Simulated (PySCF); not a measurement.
# GeH₂Cl₂: fields and orbitals, part 3 of 3

Aim: take GeH₂Cl₂ and analyse its density (charges, bond critical points, surface potential), see where an electron leaves and enters and measure its response to a uniform field.

PySCF 2.14.0; Gaussian basis, gas phase. Earlier steps stand in the parts before.

### 6 Response to an electric field (PBE0/def2-tzvp)

input.py reads:

```python
import numpy as np
from pyscf import gto, scf, dft
from pyscf.scf import atom_ks, atom_hf
from scipy.linalg import block_diag

def solve(mol, dm0=None, hcore=None):
    mf = (dft.UKS if mol.spin else dft.RKS)(mol, xc='pbe0')
    mf.grids.level = 3
    mf = mf.density_fit(auxbasis='def2-universal-jkfit')
    mf.conv_tol, mf.max_cycle = 1e-8, 80
    if hcore is not None:
        mf.get_hcore = lambda *args: hcore
    mf.kernel(dm0)
    if not mf.converged:
        mf = mf.newton().run(mf.mo_coeff, mf.mo_occ, max_cycle=30)
    assert mf.converged, 'SCF not converged'
    return mf

mol = gto.M(atom='''
Cl    -1.69847    -0.64042    -0.00001
Ge    -0.00005     0.58989     0.00000
Cl     1.69857    -0.64035     0.00001
H     -0.00029     1.44829     1.24624
H      0.00030     1.44830    -1.24624
''', basis='def2-tzvp', charge=0, spin=0, verbose=4)
field = np.array([0.004, 0.0, 0.0])  # atomic units
mol.set_common_orig(mol.atom_charges() @ mol.atom_coords() / mol.atom_charges().sum())
mf = solve(mol)
out = dict(dm0=mf.make_rdm1(), d0=mf.dip_moment(unit='AU'), e0=mf.e_tot)
for name, sign in (('p', 1), ('m', -1)):
    h = mf.get_hcore() + sign * np.einsum('x,xij->ij', field, mol.intor('int1e_r'))
    mi = solve(mol, mf.make_rdm1(), h)
    out.update({'dm' + name: mi.make_rdm1(), 'd' + name: mi.dip_moment(unit='AU'), 'e' + name: mi.e_tot})
# spherically averaged free atoms, for the promolecule
atm = atom_ks.get_atm_nrks(mol, xc='pbe0')
pro = block_diag(*[(atm[a[0]][2] * atm[a[0]][3]) @ atm[a[0]][2].T for a in mol._atom])
np.savez('result.npz', pro=pro, **out)
```

The run is started by

```console
$ OMP_NUM_THREADS=1 python input.py
```

The program printed:

```text
[ENV] PYSCF_TMPDIR <dir>
[ENV] PYSCF_MAX_MEMORY 2200
[INPUT] verbose = 4
[INPUT] num. atoms = 5
[INPUT] num. electrons = 68
[INPUT] charge = 0
[INPUT] spin (= nelec alpha-beta = 2S) = 0
[INPUT] symmetry False subgroup None
[INPUT] Mole.unit = angstrom
[INPUT] Symbol           X                Y                Z      unit          X                Y                Z       unit  Magmom
[INPUT]  1 Cl    -1.698470000000  -0.640420000000  -0.000010000000 AA   -3.209643130790  -1.210218404694  -0.000018897261 Bohr   0.0
[INPUT]  2 Ge    -0.000050000000   0.589890000000   0.000000000000 AA   -0.000094486306   1.114730543620   0.000000000000 Bohr   0.0
[INPUT]  3 Cl     1.698570000000  -0.640350000000   0.000010000000 AA    3.209832103402  -1.210086123865   0.000018897261 Bohr   0.0
[INPUT]  4 H     -0.000290000000   1.448290000000   1.246240000000 AA   -0.000548020576   2.736871448946   2.355052285478 Bohr   0.0
[INPUT]  5 H      0.000300000000   1.448300000000  -1.246240000000 AA    0.000566917837   2.736890346208  -2.355052285478 Bohr   0.0

nuclear repulsion = 354.262529849415
number of shells = 50
number of NR pGTOs = 242
number of NR cGTOs = 134
basis = def2-tzvp
ecp = {}

******** <class 'pyscf.df.df_jk.DFRKS'> ********
method = DFRKS
initial guess = minao
damping factor = 0
level_shift factor = 0
DIIS = <class 'pyscf.scf.diis.CDIIS'>
diis_start_cycle = 1
diis_space = 8
diis_damp = 0
SCF conv_tol = 1e-08
SCF conv_tol_grad = None
SCF max_cycles = 80
direct_scf = False
XC library pyscf.dft.libxc version 7.0.0
    S. Lehtola, C. Steigemann, M. J.T. Oliveira, and M. A.L. Marques.,  SoftwareX 7, 1–5 (2018)
XC functionals = pbe0
    C. Adamo and V. Barone.,  J. Chem. Phys. 110, 6158 (1999)
    M. Ernzerhof and G. E. Scuseria.,  J. Chem. Phys. 110, 5029 (1999)
radial grids:
    Treutler-Ahlrichs [JCP 102, 346 (1995); DOI:10.1063/1.469408] (M4) radial grids

becke partition: Becke, JCP 88, 2547 (1988); DOI:10.1063/1.454033
pruning grids: <function nwchem_prune at 0x7eed65393600>
grids dens level: 3
symmetrized grids: False
atomic radii adjust function: <function treutler_atomic_radii_adjust at 0x7eed65393ba0>
small_rho_cutoff = 0
Set gradient conv threshold to 0.0001
Initial guess from minao.
tot grids = 78016
******** <class 'pyscf.df.df.DF'> ********
auxbasis = def2-universal-jkfit
init E= -2997.73901931455
  HOMO = -0.328942593750931  LUMO = -0.0406698147107107  gap/eV = 7.84430
cycle= 1 E= -2998.08335899616  delta_E= -0.344  |g|= 0.745  |ddm|= 1.82
  HOMO = -0.309253509790586  LUMO = -0.036872820607347  gap/eV = 7.41186
cycle= 2 E= -2998.03386342693  delta_E= 0.0495  |g|= 0.978  |ddm|= 0.909
  HOMO = -0.327241332418127  LUMO = -0.0124744776519739  gap/eV = 8.56524
cycle= 3 E= -2998.14696350325  delta_E= -0.113  |g|= 0.0455  |ddm|= 0.535
  HOMO = -0.330820069562603  LUMO = -0.0166262800801138  gap/eV = 8.54965
cycle= 4 E= -2998.14729907421  delta_E= -0.000336  |g|= 0.0208  |ddm|= 0.042
  HOMO = -0.330208921929998  LUMO = -0.0147838592463425  gap/eV = 8.58315
cycle= 5 E= -2998.14741925825  delta_E= -0.00012  |g|= 0.00223  |ddm|= 0.0178
  HOMO = -0.330150926125738  LUMO = -0.0148145092217039  gap/eV = 8.58074
cycle= 6 E= -2998.1474206002  delta_E= -1.34e-06  |g|= 0.000617  |ddm|= 0.00229
  HOMO = -0.330193354513636  LUMO = -0.0148384588143743  gap/eV = 8.58124
cycle= 7 E= -2998.14742067745  delta_E= -7.72e-08  |g|= 5.66e-05  |ddm|= 0.000485
  HOMO = -0.330188847188623  LUMO = -0.014833836042242  gap/eV = 8.58125
cycle= 8 E= -2998.14742067829  delta_E= -8.45e-10  |g|= 1.35e-05  |ddm|= 7.34e-05
  HOMO = -0.33019064462067  LUMO = -0.014836806910628  gap/eV = 8.58122
Extra cycle  E= -2998.1474206783  delta_E= -3.64e-12  |g|= 1.7e-05  |ddm|= 2.5e-05
converged SCF energy = -2998.1474206783
Dipole moment(X, Y, Z, A.U.): -0.00031,  0.65153,  0.00000

******** <class 'pyscf.df.df_jk.DFRKS'> ********
method = DFRKS
initial guess = minao
damping factor = 0
level_shift factor = 0
DIIS = <class 'pyscf.scf.diis.CDIIS'>
diis_start_cycle = 1
diis_space = 8
diis_damp = 0
SCF conv_tol = 1e-08
SCF conv_tol_grad = None
SCF max_cycles = 80
direct_scf = False
XC library pyscf.dft.libxc version 7.0.0
    S. Lehtola, C. Steigemann, M. J.T. Oliveira, and M. A.L. Marques.,  SoftwareX 7, 1–5 (2018)
XC functionals = pbe0
    C. Adamo and V. Barone.,  J. Chem. Phys. 110, 6158 (1999)
    M. Ernzerhof and G. E. Scuseria.,  J. Chem. Phys. 110, 5029 (1999)
radial grids:
    Treutler-Ahlrichs [JCP 102, 346 (1995); DOI:10.1063/1.469408] (M4) radial grids

becke partition: Becke, JCP 88, 2547 (1988); DOI:10.1063/1.454033
pruning grids: <function nwchem_prune at 0x7eed65393600>
grids dens level: 3
symmetrized grids: False
atomic radii adjust function: <function treutler_atomic_radii_adjust at 0x7eed65393ba0>
small_rho_cutoff = 0
Overwritten attributes  get_hcore  of <class 'pyscf.df.df_jk.DFRKS'>
Set gradient conv threshold to 0.0001
tot grids = 78016
******** <class 'pyscf.df.df.DF'> ********
auxbasis = def2-universal-jkfit
init E= -2998.14741944512
  HOMO = -0.326210293661875  LUMO = -0.0153289427402381  gap/eV = 8.45951
cycle= 1 E= -2998.14771793078  delta_E= -0.000298  |g|= 0.0237  |ddm|= 0.0881
  HOMO = -0.330045128093886  LUMO = -0.0149297303049886  gap/eV = 8.57473
cycle= 2 E= -2998.14771016664  delta_E= 7.76e-06  |g|= 0.0268  |ddm|= 0.0468
  HOMO = -0.328822624618551  LUMO = -0.0150661492302521  gap/eV = 8.53775
cycle= 3 E= -2998.14790212615  delta_E= -0.000192  |g|= 0.00207  |ddm|= 0.0235
  HOMO = -0.328807680876437  LUMO = -0.0150437094533402  gap/eV = 8.53795
cycle= 4 E= -2998.1479029624  delta_E= -8.36e-07  |g|= 0.000397  |ddm|= 0.0014
  HOMO = -0.328782747486505  LUMO = -0.0150606012793762  gap/eV = 8.53681
cycle= 5 E= -2998.14790299944  delta_E= -3.7e-08  |g|= 0.000152  |ddm|= 0.000437
  HOMO = -0.328781366992736  LUMO = -0.0150531039431636  gap/eV = 8.53698
cycle= 6 E= -2998.14790300275  delta_E= -3.32e-09  |g|= 4.62e-05  |ddm|= 0.000106
  HOMO = -0.328785005749693  LUMO = -0.0150558871182138  gap/eV = 8.53700
Extra cycle  E= -2998.14790300265  delta_E= 1.02e-10  |g|= 5.64e-05  |ddm|= 6.26e-05
converged SCF energy = -2998.14790300265
Dipole moment(X, Y, Z, A.U.):  0.24147,  0.65125, -0.00001

******** <class 'pyscf.df.df_jk.DFRKS'> ********
method = DFRKS
initial guess = minao
damping factor = 0
level_shift factor = 0
DIIS = <class 'pyscf.scf.diis.CDIIS'>
diis_start_cycle = 1
diis_space = 8
diis_damp = 0
SCF conv_tol = 1e-08
SCF conv_tol_grad = None
SCF max_cycles = 80
direct_scf = False
XC library pyscf.dft.libxc version 7.0.0
    S. Lehtola, C. Steigemann, M. J.T. Oliveira, and M. A.L. Marques.,  SoftwareX 7, 1–5 (2018)
XC functionals = pbe0
    C. Adamo and V. Barone.,  J. Chem. Phys. 110, 6158 (1999)
    M. Ernzerhof and G. E. Scuseria.,  J. Chem. Phys. 110, 5029 (1999)
radial grids:
    Treutler-Ahlrichs [JCP 102, 346 (1995); DOI:10.1063/1.469408] (M4) radial grids

becke partition: Becke, JCP 88, 2547 (1988); DOI:10.1063/1.454033
pruning grids: <function nwchem_prune at 0x7eed65393600>
grids dens level: 3
symmetrized grids: False
atomic radii adjust function: <function treutler_atomic_radii_adjust at 0x7eed65393ba0>
small_rho_cutoff = 0
Set gradient conv threshold to 0.0001
tot grids = 78016
******** <class 'pyscf.df.df.DF'> ********
auxbasis = def2-universal-jkfit
init E= -2998.14742191147
  HOMO = -0.326222181832839  LUMO = -0.0153313901960916  gap/eV = 8.45977
cycle= 1 E= -2998.14772040018  delta_E= -0.000298  |g|= 0.0237  |ddm|= 0.0881
  HOMO = -0.330048633396706  LUMO = -0.014930660160016  gap/eV = 8.57480
cycle= 2 E= -2998.14771264017  delta_E= 7.76e-06  |g|= 0.0268  |ddm|= 0.0468
  HOMO = -0.32883066147388  LUMO = -0.0150677580794636  gap/eV = 8.53792
cycle= 3 E= -2998.14790459193  delta_E= -0.000192  |g|= 0.00207  |ddm|= 0.0235
  HOMO = -0.328815728691758  LUMO = -0.0150453843561896  gap/eV = 8.53813
cycle= 4 E= -2998.14790542805  delta_E= -8.36e-07  |g|= 0.000396  |ddm|= 0.0014
  HOMO = -0.328790849235899  LUMO = -0.0150622528631658  gap/eV = 8.53699
cycle= 5 E= -2998.14790546506  delta_E= -3.7e-08  |g|= 0.000152  |ddm|= 0.000437
  HOMO = -0.328789481629331  LUMO = -0.0150547649724102  gap/eV = 8.53716
cycle= 6 E= -2998.14790546837  delta_E= -3.31e-09  |g|= 4.62e-05  |ddm|= 0.000106
  HOMO = -0.328793109631095  LUMO = -0.015057554302049  gap/eV = 8.53718
Extra cycle  E= -2998.14790546826  delta_E= 1.11e-10  |g|= 5.65e-05  |ddm|= 6.26e-05
converged SCF energy = -2998.14790546826
Dipole moment(X, Y, Z, A.U.): -0.24208,  0.65126,  0.00001
Spherically averaged atomic KS for {'H', 'Cl', 'Ge'}

******** <class 'pyscf.scf.atom_ks.AtomSphAverageRKS'> ********
method = AtomSphAverageRKS
initial guess = vsap
damping factor = 0
level_shift factor = 0
diis_start_cycle = 1
diis_space = 12
SCF conv_tol = 1e-09
SCF conv_tol_grad = None
SCF max_cycles = 50
direct_scf = True
direct_scf_tol = 1e-13
XC library pyscf.dft.libxc version 7.0.0
    S. Lehtola, C. Steigemann, M. J.T. Oliveira, and M. A.L. Marques.,  SoftwareX 7, 1–5 (2018)
XC functionals = pbe0
    C. Adamo and V. Barone.,  J. Chem. Phys. 110, 6158 (1999)
    M. Ernzerhof and G. E. Scuseria.,  J. Chem. Phys. 110, 5029 (1999)
radial grids:
    Treutler-Ahlrichs [JCP 102, 346 (1995); DOI:10.1063/1.469408] (M4) radial grids

becke partition: Becke, JCP 88, 2547 (1988); DOI:10.1063/1.454033
pruning grids: <function nwchem_prune at 0x7eed65393600>
grids dens level: 3
symmetrized grids: False
atomic radii adjust function: <function treutler_atomic_radii_adjust at 0x7eed65393ba0>
User specified grid scheme (100, 434)
small_rho_cutoff = 0
Set gradient conv threshold to 3.16228e-05
tot grids = 23744
init E= -105.672076214613
cycle= 1 E= -105.67593143259  delta_E= -0.00386  |g|=    0  |ddm|= 0.126
cycle= 2 E= -105.676085172691  delta_E= -0.000154  |g|=    0  |ddm|= 0.0466
cycle= 3 E= -105.676168812322  delta_E= -8.36e-05  |g|=    0  |ddm|= 0.0273
cycle= 4 E= -105.676175428582  delta_E= -6.62e-06  |g|=    0  |ddm|= 0.0124
cycle= 5 E= -105.676180303665  delta_E= -4.88e-06  |g|=    0  |ddm|= 0.00621
cycle= 6 E= -105.676180490975  delta_E= -1.87e-07  |g|=    0  |ddm|= 0.00209
cycle= 7 E= -105.676180628859  delta_E= -1.38e-07  |g|=    0  |ddm|= 0.00104
cycle= 8 E= -105.676180634161  delta_E= -5.3e-09  |g|=    0  |ddm|= 0.000351
cycle= 9 E= -105.676180638063  delta_E= -3.9e-09  |g|=    0  |ddm|= 0.000176
cycle= 10 E= -105.676180638214  delta_E= -1.5e-10  |g|=    0  |ddm|= 5.91e-05
Extra cycle  E= -105.67618063828  delta_E= -6.61e-11  |g|=    0  |ddm|= 3.92e-05
Atomic HF for atom  Cl  converged. SCF energy = -105.67618063828

******** <class 'pyscf.scf.atom_ks.AtomSphAverageRKS'> ********
method = AtomSphAverageRKS
initial guess = vsap
damping factor = 0
level_shift factor = 0
diis_start_cycle = 1
diis_space = 12
SCF conv_tol = 1e-09
SCF conv_tol_grad = None
SCF max_cycles = 50
direct_scf = True
direct_scf_tol = 1e-13
XC library pyscf.dft.libxc version 7.0.0
    S. Lehtola, C. Steigemann, M. J.T. Oliveira, and M. A.L. Marques.,  SoftwareX 7, 1–5 (2018)
XC functionals = pbe0
    C. Adamo and V. Barone.,  J. Chem. Phys. 110, 6158 (1999)
    M. Ernzerhof and G. E. Scuseria.,  J. Chem. Phys. 110, 5029 (1999)
radial grids:
    Treutler-Ahlrichs [JCP 102, 346 (1995); DOI:10.1063/1.469408] (M4) radial grids

becke partition: Becke, JCP 88, 2547 (1988); DOI:10.1063/1.454033
pruning grids: <function nwchem_prune at 0x7eed65393600>
grids dens level: 3
symmetrized grids: False
atomic radii adjust function: <function treutler_atomic_radii_adjust at 0x7eed65393ba0>
User specified grid scheme (100, 434)
small_rho_cutoff = 0
Set gradient conv threshold to 3.16228e-05
tot grids = 22928
init E= -1722.28449598213
cycle= 1 E= -1722.28277702904  delta_E= 0.00172  |g|=    0  |ddm|= 0.401
cycle= 2 E= -1722.26986216534  delta_E= 0.0129  |g|=    0  |ddm|= 0.538
cycle= 3 E= -1722.31612027702  delta_E= -0.0463  |g|=    0  |ddm|= 0.269
cycle= 4 E= -1722.31606327435  delta_E= 5.7e-05  |g|=    0  |ddm|= 0.0398
cycle= 5 E= -1722.31632905719  delta_E= -0.000266  |g|=    0  |ddm|= 0.0214
cycle= 6 E= -1722.31632888681  delta_E= 1.7e-07  |g|=    0  |ddm|= 0.00242
cycle= 7 E= -1722.31632986007  delta_E= -9.73e-07  |g|=    0  |ddm|= 0.00129
cycle= 8 E= -1722.3163298606  delta_E= -5.31e-10  |g|=    0  |ddm|= 0.000125
Extra cycle  E= -1722.31632986036  delta_E= 2.46e-10  |g|=    0  |ddm|= 8.84e-05
Atomic HF for atom  Ge  converged. SCF energy = -1722.31632986036

******** <class 'pyscf.scf.atom_ks.AtomSphAverageRKS'> ********
method = AtomSphAverageRKS
initial guess = vsap
damping factor = 0
level_shift factor = 0
diis_start_cycle = 1
diis_space = 12
SCF conv_tol = 1e-09
SCF conv_tol_grad = None
SCF max_cycles = 50
direct_scf = True
direct_scf_tol = 1e-13
XC library pyscf.dft.libxc version 7.0.0
    S. Lehtola, C. Steigemann, M. J.T. Oliveira, and M. A.L. Marques.,  SoftwareX 7, 1–5 (2018)
XC functionals = pbe0
    C. Adamo and V. Barone.,  J. Chem. Phys. 110, 6158 (1999)
    M. Ernzerhof and G. E. Scuseria.,  J. Chem. Phys. 110, 5029 (1999)
radial grids:
    Treutler-Ahlrichs [JCP 102, 346 (1995); DOI:10.1063/1.469408] (M4) radial grids

becke partition: Becke, JCP 88, 2547 (1988); DOI:10.1063/1.454033
pruning grids: <function nwchem_prune at 0x7eed65393600>
grids dens level: 3
symmetrized grids: False
atomic radii adjust function: <function treutler_atomic_radii_adjust at 0x7eed65393ba0>
User specified grid scheme (100, 434)
small_rho_cutoff = 0
Set gradient conv threshold to 3.16228e-05
tot grids = 26240
init E= 353.837806847668
cycle= 1 E= 353.82713167842  delta_E= -0.0107  |g|=    0  |ddm|= 0.281
cycle= 2 E= 353.827073681412  delta_E= -5.8e-05  |g|=    0  |ddm|= 0.0157
cycle= 3 E= 353.827073239664  delta_E= -4.42e-07  |g|=    0  |ddm|= 0.00174
cycle= 4 E= 353.827073236393  delta_E= -3.27e-09  |g|=    0  |ddm|= 0.000124
cycle= 5 E= 353.827073236373  delta_E= -1.94e-11  |g|=    0  |ddm|= 6.32e-06
Extra cycle  E= 353.827073236368  delta_E= -5.12e-12  |g|=    0  |ddm|= 5.82e-06
Atomic HF for atom  H  converged. SCF energy = 353.827073236368
```

Wall time 24 s (1 thread of Intel Xeon Platinum 8259CL at 2.50GHz (Skylake/Cascade Lake), shared host); peak memory 0.59 GiB.

### 7 Analysis of result.npz

Change of the density in a field of 0.21 V/Å.

The induced dipole is 0.61 D (along the field); α along this axis, from the fields in both directions, is 60 bohr³ (9.0 Å³).

### 8 Results

The summary covers parts 1 to 3.

| quantity | value |
| --- | --- |
| dipole moment (PBE0/def2-tzvp) | 1.66 D |
| HOMO, LUMO (PBE0/def2-tzvp) | -8.98, -0.40 eV |
| vertical ionisation energy (PBE0/def2-tzvp) | 11.13 eV |
| polarisability along the field (PBE0/def2-tzvp) | 60.4 bohr³ |

What this shows: At PBE0/def2-tzvp: The highest Hirshfeld charge is on Ge2 (+0.37 e), the lowest on Cl1 and Cl3 (−0.14 e). The ionisation energy from two SCF runs, 11.13 eV, lies 2.1 eV above −ε(HOMO) = 8.98 eV of the same level, PBE0/def2-tzvp, since self-interaction lifts this functional's HOMO. The geometry was not optimised at these levels.
